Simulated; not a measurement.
# Cd3TeI4: one candidate of a structure search

Where does this trial cell of Cd3TeI4 go when cell and atoms are let free?

Computed with an electronic-structure code (DFT PBE, scalar-relativistic, plane waves, PAW, unless a step's input says otherwise).

## Step 1: The system as given

The structure is orthorhombic, space group Cmmm (No. 65). The conventional cell has a = 9.388 Å, b = 13.272 Å, c = 4.693 Å, α = 90.00°, β = 90.00°, γ = 90.00°. Cd (site symmetry 2/m) is surrounded by 6 I at 3.32 Å. Cd (site symmetry mmm) has 6 I at 3.38 Å in its first shell of neighbours. Te (site symmetry mmm) has 6 I at 3.26 Å in its first shell of neighbours. I (site symmetry m2m) has 1 Te at 3.26 Å and 5 Cd at 3.32 to 3.38 Å in its first shell of neighbours. I (site symmetry 2mm) is surrounded by 2 Te at 3.26 Å and 4 Cd at 3.32 to 3.38 Å.

Coordinates:

```cif
data_structure
_symmetry_space_group_name_H-M 'Cmmm'
_symmetry_Int_Tables_number 65
_cell_length_a 9.3875
_cell_length_b 13.2724
_cell_length_c 4.6934
_cell_angle_alpha 90.000
_cell_angle_beta 90.000
_cell_angle_gamma 90.000
_cell_volume 584.77
loop_
_atom_site_label
_atom_site_type_symbol
_atom_site_symmetry_multiplicity
_atom_site_Wyckoff_symbol
_atom_site_fract_x
_atom_site_fract_y
_atom_site_fract_z
_atom_site_occupancy
Cd1 Cd 4 f 0.25000 0.25000 0.50000 1
Cd2 Cd 2 b 0.50000 0.00000 0.00000 1
Te1 Te 2 a 0.00000 0.00000 0.00000 1
I1 I 4 i 0.50000 0.25445 0.00000 1
I2 I 4 h 0.75877 0.00000 0.50000 1
```

A structure generator made this guess: species swapped into a database cell of Sr3CaS4 (Cmmm, No. 65), with Cd on the Sr sites, Te on the Ca sites and I on the S sites. Lengths come from tabulated atomic sizes and are only a guess.

## Step 2: The guess as it stands, on a coarse mesh

File input.yaml:

```yaml
crystal:
  lattice:
    - [4.69376682, -6.63619808, 0.0]
    - [4.69376682, 6.63619808, 0.0]
    - [0.0, 0.0, 4.69339396]
  atoms:
    - { symbol: Cd, position: [0.0, 0.5, 0.5] }
    - { symbol: Cd, position: [0.5, 0.0, 0.5] }
    - { symbol: Cd, position: [0.5, 0.5, 0.0] }
    - { symbol: Te, position: [0.0, 0.0, 0.0] }
    - { symbol: I, position: [0.24555121, 0.75444879, 0.0] }
    - { symbol: I, position: [0.75444879, 0.24555121, 0.0] }
    - { symbol: I, position: [0.7587654, 0.7587654, 0.5] }
    - { symbol: I, position: [0.2412346, 0.2412346, 0.5] }
basis:
  ecutwfc: 420
kpoints:
  mp_grid: { grid: [2, 2, 4] }
hamiltonian:
  xc: pbe
scf:
  occupations: { method: gaussian, width: 0.1 }
  lower_state_search: "off"
output:
  forces: true
  stress: true
  eigenvalues: true
```

The run is started by

```console
$ dft run input.yaml --threads 1 --pin off --max-ram 2560MiB --backend cpu --events-out ev --progress --plain --runs-dir out
```

Log, cut to the lines that bear on the results:

```text
Warning: RAYON_NUM_THREADS=1 ignored (pool sized by the plan → 1); use --threads N
[...]
Pseudopotentials: kind: paw
Pseudopotential: Cd, paw, valence charge 20, recommended cutoff 420 eV (normal), Cd.paw
Pseudopotential: Te, paw, valence charge 16, recommended cutoff 420 eV (normal), Te.paw
Pseudopotential: I, paw, valence charge 17, recommended cutoff 420 eV (normal), I.paw
Functional definition: PBE
[...]
Crystal: 8 atoms, lattice volume = 292.387 Å³
Basis set: ecut = 420 eV, 5795 PW (Γ), exchange–correlation on 120×120×64 points (8 copies of the dense FFT grid, shifted against one another)
Bands: 87, of which v1, the nominal top of the filled ones, is band 72 counted from 1 (71 counted from 0)
[...]
Entropy (-TS):   -0.050306 eV (-6.288 meV/atom)
Fermi energy:    7.549780 eV
[...]
--- Forces (eV/Å), atoms counted from 1 ---
  atom   1  Cd    -0.00000000     0.00000000     0.00000000
  atom   2  Cd     0.00000000     0.00000000     0.00000000
  atom   3  Cd     0.00000000     0.00000000     0.00000000
  atom   4  Te    -0.00000000     0.00000000     0.00000000
  atom   5  I      0.00000000    -0.76340461     0.00000000
  atom   6  I      0.00000000     0.76340461     0.00000000
  atom   7  I     -0.78339217     0.00000000     0.00000000
  atom   8  I      0.78339217     0.00000000     0.00000000
[...]
--- Stress (GPa, compression-positive) ---
       -0.667267       0.000000       0.000000
        0.000000      -0.252447       0.000000
        0.000000       0.000000      -0.393857
  P = ⅓ Tr σ = -0.4379 GPa (-4.379 kbar)
--- Band table (eV; the first three rows and the last of 9) ---
[...]
```

Wall time 7.5 s (1 thread of Intel Xeon 6975P-C (Granite Rapids), shared host); peak memory 0.7 GiB.

Read-out: pressure -0.4 GPa, largest force 0.78 eV/Å, gap on this mesh none (metal). A cheap, loose relaxation comes first.

(Continued in part 2 of 4.)
